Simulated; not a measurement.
**C₄H₂F₈: one molecule under many settings**

Aim: run C₄H₂F₈ under a spread of inputs, and see what each costs and gives.

The runs use an electronic-structure code, Gaussian basis; the settings change from run to run.

**1. The relaxed structure**

An earlier PBE0-D4 in a triple-zeta def2 set relaxation fixed the geometry.

SMILES `FCC(F)(C(F)(F)F)C(F)(F)F`, 14 atoms, charge 0, spin multiplicity 1.

Atoms are counted from 1 here; the program's logs count them from 0.

Bond lengths: F1–C2 1.366 Å, C2–C3 1.522 Å, C2–H13 1.093 Å, C2–H14 1.091 Å, C3–F4 1.364 Å, C3–C5 1.550 Å, C3–C9 1.547 Å, C5–F6 1.333 Å, C5–F7 1.323 Å, C5–F8 1.331 Å, C9–F10 1.321 Å, C9–F11 1.336 Å, C9–F12 1.332 Å. Angles: F1–C2–C3 110.6°, F1–C2–H13 109.1°, F1–C2–H14 108.9°, C3–C2–H13 110.0°, C3–C2–H14 108.2°, H13–C2–H14 110.0°, C2–C3–F4 110.0°, C2–C3–C5 112.0°, C2–C3–C9 109.0°, F4–C3–C5 107.2°, F4–C3–C9 106.8°, C5–C3–C9 111.7°, C3–C5–F6 110.2°, C3–C5–F7 110.2°, C3–C5–F8 111.6°, F6–C5–F7 108.7°, F6–C5–F8 108.1°, F7–C5–F8 107.9° and more.

**2. RPA/6-31G***

This run has charge +1, multiplicity 2, restricted open-shell orbitals, atoms shaken by 0.15 Å, correlated electrons set to all.

File in.yaml:

```yaml
crystal:
  periodic: [false, false, false]
  atoms:
    - {symbol: F, position_ang: [-2.172608, 0.777105, 0.850208]}
    - {symbol: C, position_ang: [-1.274908, -0.433486, 0.529539]}
    - {symbol: C, position_ang: [0.059813, -0.014769, 0.218202]}
    - {symbol: F, position_ang: [0.480426, 0.305619, 1.755985]}
    - {symbol: C, position_ang: [0.376919, 1.421054, -0.593155]}
    - {symbol: F, position_ang: [-0.125004, 1.139128, -1.718163]}
    - {symbol: F, position_ang: [0.267019, 2.259991, 0.161548]}
    - {symbol: F, position_ang: [1.873934, 1.425583, -0.808494]}
    - {symbol: C, position_ang: [0.565200, -1.435241, -0.128167]}
    - {symbol: F, position_ang: [1.953895, -1.215976, -0.040339]}
    - {symbol: F, position_ang: [0.628749, -2.258450, 0.606694]}
    - {symbol: F, position_ang: [0.889218, -1.464863, -1.410165]}
    - {symbol: H, position_ang: [-1.555503, -0.325683, -0.398816]}
    - {symbol: H, position_ang: [-1.755631, -1.066840, 1.355349]}
basis:
  gaussian: {orbitals: "6-31G*"}
total_charge: 1
magnetization: {spin_polarized: false, initial_magnetization: 1}
hamiltonian: {xc: {name: HF}}
correlation: {method: rpa, electrons: all}
```

Launch:

```bash
$ dft run in.yaml --threads 4 --pin off --events-out ev --progress --plain --max-ram 46080MiB --backend cpu
```

Standard output:

```text
Functional definition: HF
  name "HF"
  cite "Fock, Z. Phys. 61, 126 (1930) doi:10.1007/BF01340294"
  parent pbe
  exchange = exact_x
  correlation = 0
1646 factors; integrals over basis functions are off by at most 1.3e-3 eV
mean field evaluation 1: about -25760.0702 eV, gradient 8.5e1 eV
mean field evaluation 2: about -25760.1099 eV, gradient 8.5e1 eV
mean field evaluation 4: about -25772.3389 eV, gradient 3.4e1 eV
mean field evaluation 8: about -25774.6078 eV, gradient 1.2e0 eV
mean field evaluation 16: about -25775.9801 eV, gradient 5.2e-1 eV
mean field evaluation 32: about -25775.9837 eV, gradient 4.8e-1 eV
mean field -25776.18340537 eV, -947.2572684228 hartree, gradient 6.7e-6 eV, S^2 0.750000; 8 other end points of the search recorded, 0 dependent functions left out
mean field evaluation 64: about -25774.8485 eV, gradient 1.8e0 eV
mean field evaluation 96: about -25774.2889 eV, gradient 5.6e0 eV
reference -25776.18340537 eV, -947.2572684228 hartree; 49, 48 occupied and 135, 136 virtual orbitals, 1646 factors
Total energy: -25831.51008560 eV, -949.2904864195 hartree
```

Wall time 63 s (4 threads of AMD EPYC 7R13, shared host); peak memory 0.85 GiB.

**3. B97M-V/6-31G***

File in.yaml:

```yaml
crystal:
  periodic: [false, false, false]
  atoms:
    - {symbol: F, position_ang: [-2.093639, 0.932619, 0.671568]}
    - {symbol: C, position_ang: [-1.394788, -0.206204, 0.385421]}
    - {symbol: C, position_ang: [0.101254, 0.071025, 0.373654]}
    - {symbol: F, position_ang: [0.538058, 0.325571, 1.640748]}
    - {symbol: C, position_ang: [0.455946, 1.308776, -0.490132]}
    - {symbol: F, position_ang: [-0.205715, 1.269036, -1.646363]}
    - {symbol: F, position_ang: [0.129157, 2.420197, 0.148289]}
    - {symbol: F, position_ang: [1.757834, 1.359742, -0.760393]}
    - {symbol: C, position_ang: [0.844264, -1.196755, -0.109516]}
    - {symbol: F, position_ang: [2.140094, -1.132941, 0.140716]}
    - {symbol: F, position_ang: [0.359212, -2.269132, 0.522800]}
    - {symbol: F, position_ang: [0.665064, -1.377133, -1.417257]}
    - {symbol: H, position_ang: [-1.711609, -0.584898, -0.589315]}
    - {symbol: H, position_ang: [-1.597932, -0.949201, 1.158681]}
basis:
  gaussian: {orbitals: "6-31G*"}
hamiltonian: {xc: {name: B97M-V}}
output: {forces: true}
```

Same command.

Standard output, cut to the lines that bear on the results:

```text
Functional definition: B97M-V
  name "B97M-V"
  cite "Mardirossian & Head-Gordon, J. Chem. Phys. 142, 074111 (2015) doi:10.1063/1.4907719"
  cite "Becke, J. Chem. Phys. 107, 8554 (1997) doi:10.1063/1.475007"
  cite "Vydrov & Van Voorhis, J. Chem. Phys. 133, 244103 (2010) doi:10.1063/1.3521275"
  # Of w^i u^j: cxij and so on, Table III.
[...]
  gx(w, u) = cx00 + cx01*u + cx02*u^2 + (cx10 + cx11*u)*w
  gss(w, u) = css00 + css02*u^2 + css10*w + (css32*w^3 + css42*w^4)*u^2
  gos(w, u) = cos00 + cos01*u + cos03*u^3 + cos10*w + cos32*w^3*u^2
[...]
      + integral(e_c_pw_mod_opposite_spin*gos(b97_w_opposite, b97_u_opposite)) + vv10(b, c)
1756 factors; their error is unknown
[...]
mean field -25907.53603819 eV, -952.0843886447 hartree, gradient 7.3e-5 eV, S^2 0.000000; 0 other end points of the search recorded, 0 dependent functions left out
[...]
Atom 4 at     0.455946     1.308776    -0.490132 Å, force    -0.184258    -0.511999     0.414408 eV/Å
Atom 5 at    -0.205715     1.269036    -1.646363 Å, force    -0.161096    -0.112452    -0.254042 eV/Å
Atom 6 at     0.129157     2.420197     0.148289 Å, force    -0.138178     0.218439     0.229200 eV/Å
Atom 7 at     1.757834     1.359742    -0.760393 Å, force     0.335678    -0.092828    -0.037450 eV/Å
Atom 8 at     0.844264    -1.196755    -0.109516 Å, force    -0.267093     0.552525     0.269145 eV/Å
Atom 9 at     2.140094    -1.132941     0.140716 Å, force     0.320558     0.129194     0.083248 eV/Å
Atom 10 at     0.359212    -2.269132     0.522800 Å, force    -0.160557    -0.227584     0.155331 eV/Å
Atom 11 at     0.665064    -1.377133    -1.417257 Å, force    -0.110936     0.060496    -0.337656 eV/Å
Atom 12 at    -1.711609    -0.584898    -0.589315 Å, force     0.043561    -0.035098     0.033912 eV/Å
Atom 13 at    -1.597932    -0.949201     1.158681 Å, force     0.020564    -0.002289    -0.051557 eV/Å
Dipole moment:    -0.158768    -0.284872    -0.056082 e Å
```

It took 13 s on 4 threads of AMD EPYC 7R13, shared host; peak memory 0.45 GiB.

Largest force 0.800 eV/Å, dipole 1.59 D.

**4. wPBEh/6-31G***

Set apart from the defaults: density fitting with cc-pVTZ-jkfit.

Edit in.yaml of step 3 so:

```diff
@@ -18,4 +18,3 @@
 basis:
-  gaussian: {orbitals: "6-31G*"}
-hamiltonian: {xc: {name: B97M-V}}
-output: {forces: true}
+  gaussian: {orbitals: "6-31G*", fitting: {mean_field: cc-pVTZ-jkfit}}
+hamiltonian: {xc: {name: wPBEh}}
```

The command is unchanged.

Standard output, cut to the lines that bear on the results:

```text
Functional definition: wPBEh
  name "wPBEh"
  cite "Heyd, Scuseria & Ernzerhof, J. Chem. Phys. 118, 8207 (2003) doi:10.1063/1.1564060"
  cite "Krukau, Vydrov, Izmaylov & Scuseria, J. Chem. Phys. 125, 224106 (2006) doi:10.1063/1.2404663"
  cite "Heyd & Scuseria, J. Chem. Phys. 120, 7274 (2004) doi:10.1063/1.1668634"
  cite "Ernzerhof & Perdew, J. Chem. Phys. 109, 3313 (1998) doi:10.1063/1.476928"
  cite "Perdew, Burke & Ernzerhof, Phys. Rev. Lett. 77, 3865 (1996) doi:10.1103/PhysRevLett.77.3865"
  parent pbe
[...]
1008 factors; integrals over basis functions are off by at most 1.1e-1 eV
1008 factors; integrals over basis functions are off by at most 1.8e-7 eV
[...]
mean field -25892.28505136 eV, -951.5239252165 hartree, gradient 4.4e-5 eV, S^2 0.000000; 0 other end points of the search recorded, 0 dependent functions left out
reference -25892.28506659 eV, -951.5239257759 hartree; 49, 49 occupied and 135, 135 virtual orbitals, 1008 factors
Total energy: -25892.28506659 eV, -951.5239257759 hartree
```

Wall time 5.5 s (4 threads of AMD EPYC 7R13, shared host); peak memory 0.91 GiB.

**5. PBE0/cc-pVTZ-DK**

Options: a grid of angular degree 47, high accuracy, the search for lower states set to full.

Edit in.yaml of step 4 so:

```diff
@@ -18,3 +18,6 @@
 basis:
-  gaussian: {orbitals: "6-31G*", fitting: {mean_field: cc-pVTZ-jkfit}}
-hamiltonian: {xc: {name: wPBEh}}
+  gaussian: {orbitals: cc-pVTZ-DK, final_grid: {core_spheres: 20, valence_spheres: 16, degree: 47}}
+hamiltonian: {xc: {name: PBE0}}
+accuracy: high
+scf: {lower_state_search: full}
+output: {forces: true}
```

Launch:

```bash
$ dft run in.yaml --threads 4 --pin off --events-out ev --progress --plain --max-ram 46080MiB --backend cuda --devices 0, --max-vram 37GiB
```

Standard output, cut to the lines that bear on the results:

```text
Functional definition: PBE0
  name "PBE0"
  cite "Adamo & Barone, J. Chem. Phys. 110, 6158 (1999) doi:10.1063/1.478522"
  cite "Perdew, Burke & Ernzerhof, Phys. Rev. Lett. 77, 3865 (1996) doi:10.1103/PhysRevLett.77.3865"
  parent pbe
[...]
7101 factors; integrals over basis functions are off by at most 2.1e-8 eV
[...]
mean field -25920.82861724 eV, -952.5728819149 hartree, gradient 8.1e-8 eV, S^2 0.000000; 0 other end points of the search recorded, 0 dependent functions left out
[...]
reference -25920.82861946 eV, -952.5728819966 hartree; 49, 49 occupied and 339, 339 virtual orbitals, 7101 factors
Total energy: -25920.82861946 eV, -952.5728819966 hartree
Relativity: scalar
Atom 0 at    -2.093639     0.932619     0.671568 Å, force     0.009450     0.002197    -0.000333 eV/Å
Atom 1 at    -1.394788    -0.206204     0.385421 Å, force    -0.017065    -0.009270     0.010636 eV/Å
[...]
Atom 4 at     0.455946     1.308776    -0.490132 Å, force    -0.008977    -0.036422     0.025597 eV/Å
Atom 5 at    -0.205715     1.269036    -1.646363 Å, force    -0.001514    -0.000505    -0.013573 eV/Å
Atom 6 at     0.129157     2.420197     0.148289 Å, force    -0.009575     0.009320     0.012960 eV/Å
Atom 7 at     1.757834     1.359742    -0.760393 Å, force     0.011344    -0.000150    -0.005512 eV/Å
Atom 8 at     0.844264    -1.196755    -0.109516 Å, force    -0.027768     0.041706     0.019425 eV/Å
Atom 9 at     2.140094    -1.132941     0.140716 Å, force     0.013875     0.006116     0.004394 eV/Å
Atom 10 at     0.359212    -2.269132     0.522800 Å, force    -0.001826    -0.016578     0.006814 eV/Å
Atom 11 at     0.665064    -1.377133    -1.417257 Å, force    -0.001389    -0.003761    -0.017394 eV/Å
Atom 12 at    -1.711609    -0.584898    -0.589315 Å, force     0.011133     0.004038     0.020227 eV/Å
Atom 13 at    -1.597932    -0.949201     1.158681 Å, force     0.007624     0.015316    -0.024641 eV/Å
Dipole moment:    -0.198125    -0.310480    -0.053343 e Å
```

Run time: 13 s. Hardware: 1 × H100 (card shared with other runs) with 4 threads of AMD EPYC 7R13, shared host; peak host memory 1.8 GiB.

Largest force 0.054 eV/Å, dipole 1.79 D.

**6. r2SCAN0/cc-pVTZ**

This run has atoms shaken by 0.08 Å, density fitting with cc-pVTZ-jkfit, finite nuclei, D3(BJ) with three-body dispersion, the search for lower states set to light.

File in.yaml:

```yaml
crystal:
  periodic: [false, false, false]
  atoms:
    - {symbol: F, position_ang: [-2.075535, 0.880754, 0.655007]}
    - {symbol: C, position_ang: [-1.317205, -0.221721, 0.375240]}
    - {symbol: C, position_ang: [0.168070, 0.077945, 0.442742]}
    - {symbol: F, position_ang: [0.505086, 0.212035, 1.651429]}
    - {symbol: C, position_ang: [0.408113, 1.305086, -0.522148]}
    - {symbol: F, position_ang: [0.038763, 1.105710, -1.771715]}
    - {symbol: F, position_ang: [0.123014, 2.276026, 0.195325]}
    - {symbol: F, position_ang: [1.722251, 1.417448, -0.734448]}
    - {symbol: C, position_ang: [0.696431, -1.184568, -0.125075]}
    - {symbol: F, position_ang: [2.202336, -1.286182, 0.212282]}
    - {symbol: F, position_ang: [0.334892, -2.254276, 0.470346]}
    - {symbol: F, position_ang: [0.688956, -1.366463, -1.468979]}
    - {symbol: H, position_ang: [-1.743960, -0.517302, -0.635612]}
    - {symbol: H, position_ang: [-1.732304, -1.021625, 1.100151]}
basis:
  gaussian: {orbitals: cc-pVTZ, fitting: {mean_field: cc-pVTZ-jkfit}, nuclear_model: gaussian}
hamiltonian: {xc: {name: r2SCAN0}, dispersion: d3bjatm}
scf: {lower_state_search: light}
output: {forces: true}
```

The command is unchanged.

Standard output, cut to the lines that bear on the results:

```text
Functional definition: r2SCAN0
  name "r2SCAN0"
  cite "Bursch, Neugebauer, Ehlert & Grimme, J. Chem. Phys. 156, 134105 (2022) doi:10.1063/5.0086040"
  cite "Furness, Kaplan, Ning, Perdew & Sun, J. Phys. Chem. Lett. 11, 8208 (2020) doi:10.1021/acs.jpclett.0c02405"
  cite "Furness, Kaplan, Ning, Perdew & Sun, J. Phys. Chem. Lett. 11, 9248 (2020) doi:10.1021/acs.jpclett.0c03077"
  parent r2scan
[...]
1008 factors; integrals over basis functions are off by at most 8.4e-1 eV
[...]
mean field -25908.67170905 eV, -952.1261237790 hartree, gradient 1.9e-5 eV, S^2 0.000000; 0 other end points of the search recorded, 0 dependent functions left out
[...]
reference -25908.67171450 eV, -952.1261239794 hartree; 49, 49 occupied and 339, 339 virtual orbitals, 1008 factors
Total energy: -25908.77333675 eV, -952.1298585282 hartree
[...]
Atom 4 at     0.408113     1.305086    -0.522148 Å, force     4.842829    -4.446508     0.089252 eV/Å
Atom 5 at     0.038763     1.105710    -1.771715 Å, force    -2.816915     0.908943     0.402259 eV/Å
Atom 6 at     0.123014     2.276026     0.195325 Å, force    -2.657792     4.260778     0.606175 eV/Å
Atom 7 at     1.722251     1.417448    -0.734448 Å, force     1.640292    -0.001551     0.584146 eV/Å
Atom 8 at     0.696431    -1.184568    -0.125075 Å, force     7.446538    -1.939043    -1.437417 eV/Å
Atom 9 at     2.202336    -1.286182     0.212282 Å, force    -3.283191     1.229809    -0.971085 eV/Å
Atom 10 at     0.334892    -2.254276     0.470346 Å, force    -1.792856    -0.942537     0.366241 eV/Å
Atom 11 at     0.688956    -1.366463    -1.468979 Å, force    -0.714691     0.639163     2.133712 eV/Å
Atom 12 at    -1.743960    -0.517302    -0.635612 Å, force     1.457681    -0.021885     0.915917 eV/Å
Atom 13 at    -1.732304    -1.021625     1.100151 Å, force     1.555196     1.121189    -0.981357 eV/Å
Dipole moment:    -0.589241    -0.070818     0.006830 e Å
```

Wall time 3.6 s (1 × H100 (card shared with other runs) with 4 threads of AMD EPYC 7R13, shared host); peak host memory 0.9 GiB.

Largest force 7.828 eV/Å, dipole 2.85 D.

(Continued in part 2 of 2.)
